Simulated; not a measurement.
# CH6S2Si: single points with varied inputs, part 2 of 2

Gaussian basis; the settings change from run to run. The steps go on from the part before.

**7. wPBEh/6-31G**

Options: atoms shaken by 0.08 Å, a grid of angular degree 23.

The input, in.yaml:

```yaml
crystal:
  periodic: [false, false, false]
  atoms:
    - {symbol: S, position_ang: [-1.960786, -0.796298, -0.245898]}
    - {symbol: C, position_ang: [-0.229219, -1.207865, 0.272343]}
    - {symbol: Si, position_ang: [0.797602, 0.403791, 0.596298]}
    - {symbol: S, position_ang: [0.654657, 1.413174, -1.500919]}
    - {symbol: H, position_ang: [-1.439810, -0.281251, -1.241368]}
    - {symbol: H, position_ang: [0.183625, -1.888942, -0.150855]}
    - {symbol: H, position_ang: [-0.260337, -1.375721, 1.517638]}
    - {symbol: H, position_ang: [0.321920, 1.301236, 1.461573]}
    - {symbol: H, position_ang: [2.164815, 0.198041, 0.651647]}
    - {symbol: H, position_ang: [-0.276410, 1.815862, -1.284517]}
basis:
  gaussian: {orbitals: 6-31G, final_grid: {core_spheres: 8, valence_spheres: 7, degree: 23}}
hamiltonian: {xc: {name: wPBEh}}
output: {forces: true}
```

On the command line:

```bash
$ dft run in.yaml --threads 2 --pin off --events-out ev --progress --plain --max-ram 4352MiB
```

What it wrote, shortened:

```text
Functional definition: wPBEh
  name "wPBEh"
  cite "Heyd, Scuseria & Ernzerhof, J. Chem. Phys. 118, 8207 (2003) doi:10.1063/1.1564060"
  cite "Krukau, Vydrov, Izmaylov & Scuseria, J. Chem. Phys. 125, 224106 (2006) doi:10.1063/1.2404663"
  cite "Heyd & Scuseria, J. Chem. Phys. 120, 7274 (2004) doi:10.1063/1.1668634"
  cite "Ernzerhof & Perdew, J. Chem. Phys. 109, 3313 (1998) doi:10.1063/1.476928"
  cite "Perdew, Burke & Ernzerhof, Phys. Rev. Lett. 77, 3865 (1996) doi:10.1103/PhysRevLett.77.3865"
  parent pbe
[...]
739 factors; integrals over basis functions are off by at most 2.1e-4 eV
115 factors; integrals over basis functions are off by at most 2.7e-7 eV
[...]
mean field -30663.55426183 eV, -1126.8648346185 hartree, gradient 3.2e-5 eV, S^2 0.000000; 0 other end points of the search recorded, 0 dependent functions left out
[...]
Atom 0 at    -1.960786    -0.796298    -0.245898 Å, force    -1.546447    -2.220153     3.513698 eV/Å
Atom 1 at    -0.229219    -1.207865     0.272343 Å, force    -4.709114     9.532512    10.995362 eV/Å
Atom 2 at     0.797602     0.403791     0.596298 Å, force    -0.618676    -2.129707    -5.312429 eV/Å
Atom 3 at     0.654657     1.413174    -1.500919 Å, force    18.567889    -8.089072    -3.412235 eV/Å
Atom 4 at    -1.439810    -0.281251    -1.241368 Å, force     1.276956     2.269687    -4.318749 eV/Å
Atom 5 at     0.183625    -1.888942    -0.150855 Å, force     5.195559    -8.865761    -5.506221 eV/Å
Atom 6 at    -0.260337    -1.375721     1.517638 Å, force    -0.384538    -0.723518    -3.202485 eV/Å
Atom 7 at     0.321920     1.301236     1.461573 Å, force    -1.678515     2.419805     2.864314 eV/Å
Atom 8 at     2.164815     0.198041     0.651647 Å, force     2.534861    -0.552527     0.481404 eV/Å
Atom 9 at    -0.276410     1.815862    -1.284517 Å, force   -18.637976     8.358734     3.897340 eV/Å
Dipole moment:     0.098867    -0.115628     0.552674 e Å
```

It took 1.2 s on 2 threads of Arm Neoverse V2, shared host.

Largest force 20.795 eV/Å, dipole 2.75 D.

**8. PBE-QIDH/def2-TZVPD**

Options: charge -1, multiplicity 2, the search for lower states set to light.

The input, in.yaml:

```yaml
crystal:
  periodic: [false, false, false]
  atoms:
    - {symbol: S, position_ang: [-1.894515, -0.790267, -0.131246]}
    - {symbol: C, position_ang: [-0.194503, -1.091582, 0.418049]}
    - {symbol: Si, position_ang: [0.822397, 0.485838, 0.427623]}
    - {symbol: S, position_ang: [0.818202, 1.467656, -1.472656]}
    - {symbol: H, position_ang: [-1.577768, -0.332973, -1.354625]}
    - {symbol: H, position_ang: [0.266130, -1.885870, -0.172289]}
    - {symbol: H, position_ang: [-0.280529, -1.454731, 1.446608]}
    - {symbol: H, position_ang: [0.284643, 1.394410, 1.469333]}
    - {symbol: H, position_ang: [2.253195, 0.176359, 0.686790]}
    - {symbol: H, position_ang: [-0.414152, 1.980061, -1.314688]}
basis:
  gaussian: {orbitals: def2-TZVPD}
total_charge: -1
magnetization: {spin_polarized: true, initial_magnetization: 1}
hamiltonian: {xc: {name: PBE-QIDH}}
scf: {lower_state_search: light}
output: {forces: true}
```

Launched as before.

What it wrote, shortened:

```text
Functional definition: PBE-QIDH
  name "PBE-QIDH"
  cite "Brémond, Sancho-García, Pérez-Jiménez & Adamo, J. Chem. Phys. 141, 031101 (2014) doi:10.1063/1.4890314"
  cite "Perdew, Burke & Ernzerhof, Phys. Rev. Lett. 77, 3865 (1996) doi:10.1103/PhysRevLett.77.3865"
[...]
1509 factors; integrals over basis functions are off by at most 8.3e-4 eV
[...]
a density is far from that of the atoms, so the factors are made again for it
1544 factors; integrals over basis functions are off by at most 8.3e-4 eV
[...]
mean field -30658.42214559 eV, -1126.6762328254 hartree, gradient 2.2e-6 eV, S^2 0.750342; 7 other end points of the search recorded, 0 dependent functions left out
16 core orbitals not correlated: weight in the atoms' cores, before any rotation towards them, 1.000 or more for the frozen orbitals, at most 0.000 for the correlated occupied ones
[...]
Atom 0 at    -1.894515    -0.790267    -0.131246 Å, force     0.038667    -0.003136    -0.063066 eV/Å
Atom 1 at    -0.194503    -1.091582     0.418049 Å, force     0.143284    -0.062964     0.212864 eV/Å
Atom 2 at     0.822397     0.485838     0.427623 Å, force    -0.029111     0.121981    -0.361988 eV/Å
Atom 3 at     0.818202     1.467656    -1.472656 Å, force     0.239588    -0.152635     0.214409 eV/Å
Atom 4 at    -1.577768    -0.332973    -1.354625 Å, force    -0.121883     0.063501     0.004112 eV/Å
Atom 5 at     0.266130    -1.885870    -0.172289 Å, force     0.004480     0.090359     0.062707 eV/Å
Atom 6 at    -0.280529    -1.454731     1.446608 Å, force    -0.020828     0.007634    -0.088800 eV/Å
Atom 7 at     0.284643     1.394410     1.469333 Å, force     0.060047    -0.122433     0.047466 eV/Å
Atom 8 at     2.253195     0.176359     0.686790 Å, force    -0.047196    -0.036365     0.080509 eV/Å
Atom 9 at    -0.414152     1.980061    -1.314688 Å, force    -0.267050     0.094059    -0.108213 eV/Å
Dipole moment:     1.163197    -0.977835     1.747040 e Å
```

Run time: 1.9 min. Hardware: 2 threads of Arm Neoverse V2, shared host; peak memory 1.2 GiB.

Largest force 0.383 eV/Å, ⟨S²⟩ 0.750.

**9. SVWN5/ANO-RCC-VTZP**

Changes to in.yaml since step 8:

```diff
@@ -14,7 +14,3 @@
 basis:
-  gaussian: {orbitals: def2-TZVPD}
-total_charge: -1
-magnetization: {spin_polarized: true, initial_magnetization: 1}
-hamiltonian: {xc: {name: PBE-QIDH}}
-scf: {lower_state_search: light}
-output: {forces: true}
+  gaussian: {orbitals: ANO-RCC-VTZP}
+hamiltonian: {xc: {name: SVWN5}}
```

Same command.

What it wrote:

```text
Functional definition: SVWN5
  name "SVWN5"
  cite "Dirac, Proc. Camb. Phil. Soc. 26, 376 (1930) doi:10.1017/S0305004100016108"
  cite "Slater, Phys. Rev. 81, 385 (1951) doi:10.1103/PhysRev.81.385"
  cite "Vosko, Wilk & Nusair, Can. J. Phys. 58, 1200 (1980) doi:10.1139/p80-159"
  exchange = slater_x
  correlation = vwn5_c
1578 factors; their error is unknown
mean field evaluation 1: about -30635.6181 eV, gradient 6.1e1 eV
mean field evaluation 2: about -30615.3437 eV, gradient 9.7e1 eV
mean field evaluation 4: about -30644.4233 eV, gradient 7.4e0 eV
mean field evaluation 8: about -30644.5845 eV, gradient 1.6e-1 eV
mean field evaluation 16: about -30644.5051 eV, gradient 6.6e-5 eV
mean field -30644.50512875 eV, -1126.1647918900 hartree, gradient 7.0e-5 eV, S^2 0.000000; 0 other end points of the search recorded, 0 dependent functions left out
reference -30644.50519280 eV, -1126.1647942437 hartree; 29, 29 occupied and 187, 187 virtual orbitals, 1578 factors
Total energy: -30644.50519280 eV, -1126.1647942437 hartree
Relativity: scalar
```

Wall time 3.9 s (2 threads of Arm Neoverse V2, shared host); peak memory 0.38 GiB.

**10. BLYP/def2-mTZVP**

This run has multiplicity 3, atoms shaken by 0.03 Å, D3(BJ) with three-body dispersion, high accuracy.

The input, in.yaml:

```yaml
crystal:
  periodic: [false, false, false]
  atoms:
    - {symbol: S, position_ang: [-1.880243, -0.787835, -0.113930]}
    - {symbol: C, position_ang: [-0.184900, -1.074273, 0.462432]}
    - {symbol: Si, position_ang: [0.864623, 0.470164, 0.384814]}
    - {symbol: S, position_ang: [0.844837, 1.458772, -1.453538]}
    - {symbol: H, position_ang: [-1.616875, -0.325883, -1.364130]}
    - {symbol: H, position_ang: [0.268260, -1.785782, -0.182632]}
    - {symbol: H, position_ang: [-0.248896, -1.460696, 1.396914]}
    - {symbol: H, position_ang: [0.331065, 1.366759, 1.461787]}
    - {symbol: H, position_ang: [2.234262, 0.196615, 0.737566]}
    - {symbol: H, position_ang: [-0.434610, 2.010519, -1.338290]}
basis:
  gaussian: {orbitals: def2-mTZVP}
magnetization: {spin_polarized: true, initial_magnetization: 2}
hamiltonian: {xc: {name: BLYP}, dispersion: d3bjatm}
accuracy: high
output: {forces: true}
```

The command is unchanged.

What it wrote, shortened:

```text
Functional definition: BLYP
  name "BLYP"
  cite "Becke, Phys. Rev. A 38, 3098 (1988) doi:10.1103/PhysRevA.38.3098"
  cite "Lee, Yang & Parr, Phys. Rev. B 37, 785 (1988) doi:10.1103/PhysRevB.37.785"
[...]
2124 factors; integrals over basis functions are off by at most 5.6e-9 eV
[...]
mean field -30678.12098153 eV, -1127.4001516939 hartree, gradient 3.4e-8 eV, S^2 2.002149; 8 other end points of the search recorded, 0 dependent functions left out
[...]
reference -30678.12104102 eV, -1127.4001538804 hartree; 30, 28 occupied and 73, 75 virtual orbitals, 2124 factors
Total energy: -30678.75669704 eV, -1127.4235138081 hartree
Atom 0 at    -1.880243    -0.787835    -0.113930 Å, force    -1.849671    -1.063775     2.694079 eV/Å
Atom 1 at    -0.184900    -1.074273     0.462432 Å, force    -0.821474     1.102891    -3.055614 eV/Å
Atom 2 at     0.864623     0.470164     0.384814 Å, force     0.667142     0.926126     0.719578 eV/Å
Atom 3 at     0.844837     1.458772    -1.453538 Å, force     1.592987    -0.216933    -0.957301 eV/Å
Atom 4 at    -1.616875    -0.325883    -1.364130 Å, force     1.002701     0.715159    -1.908618 eV/Å
Atom 5 at     0.268260    -1.785782    -0.182632 Å, force     0.700163    -0.782750    -0.908861 eV/Å
Atom 6 at    -0.248896    -1.460696     1.396914 Å, force    -0.298885    -1.122140     3.118886 eV/Å
Atom 7 at     0.331065     1.366759     1.461787 Å, force    -0.294188    -0.001642    -0.102945 eV/Å
Atom 8 at     2.234262     0.196615     0.737566 Å, force     0.854803    -0.245213     0.362695 eV/Å
Atom 9 at    -0.434610     2.010519    -1.338290 Å, force    -1.553579     0.688278     0.038101 eV/Å
Dipole moment:    -0.066053    -0.380492     0.276058 e Å
```

Run time: 18 s. Hardware: 2 threads of Arm Neoverse V2, shared host; peak memory 0.38 GiB.

Largest force 3.437 eV/Å, dipole 2.28 D, ⟨S²⟩ 2.002.

**11. All runs side by side**

```csv
level,charge,multiplicity,geometry,functions,energy (eV),time
r2SCAN/aug-cc-pVDZ,1,2,shaken,158,-30670.889,30 s
wB97X-V/def2-SVPD,0,1,relaxed,146,-30669.614,59 s
RPA/x2c-TZVPPall,0,1,scaled,241,-30634.108,6 s
B2PLYP/def2-SVPD,0,1,relaxed,146,-30662.009,15 s
wB97X/aug-cc-pVTZ,0,1,shaken,334,-30684.900,47 s
wPBEh/6-31G,0,1,shaken,60,-30663.554,1.2 s
PBE-QIDH/def2-TZVPD,-1,2,relaxed,226,-30665.207,1.9 min
SVWN5/ANO-RCC-VTZP,0,1,relaxed,216,-30644.505,3.9 s
BLYP/def2-mTZVP,0,3,shaken,103,-30678.757,18 s
```

**12. Summary of results**

The summary covers parts 1 to 2.

| quantity | value |
| --- | --- |
| runs | 9 |
| quickest | wPBEh/6-31G, 1.2 s |
| slowest | PBE-QIDH/def2-TZVPD, 1.9 min |
| spread of total energies, same state and geometry | 25.1 eV |

Run time spans a factor of 90, from wPBEh/6-31G to PBE-QIDH/def2-TZVPD. The jobs differ in tasks and options as well as level. Total energies at one charge and spin differ by 25 eV between levels, so only differences within one level mean anything. Some of these runs are scalar-relativistic and others not, which shifts the totals of all-electron atoms past neon by eV; core potentials, where a basis has them, take the core out of the total altogether. At the PBE0-D4/def2-TZVP geometry and in the same state, runs without warnings or point charges leave forces up to 0.33 eV/Å (wB97X-V/def2-SVPD), against 20.8 eV/Å where the atoms were moved.
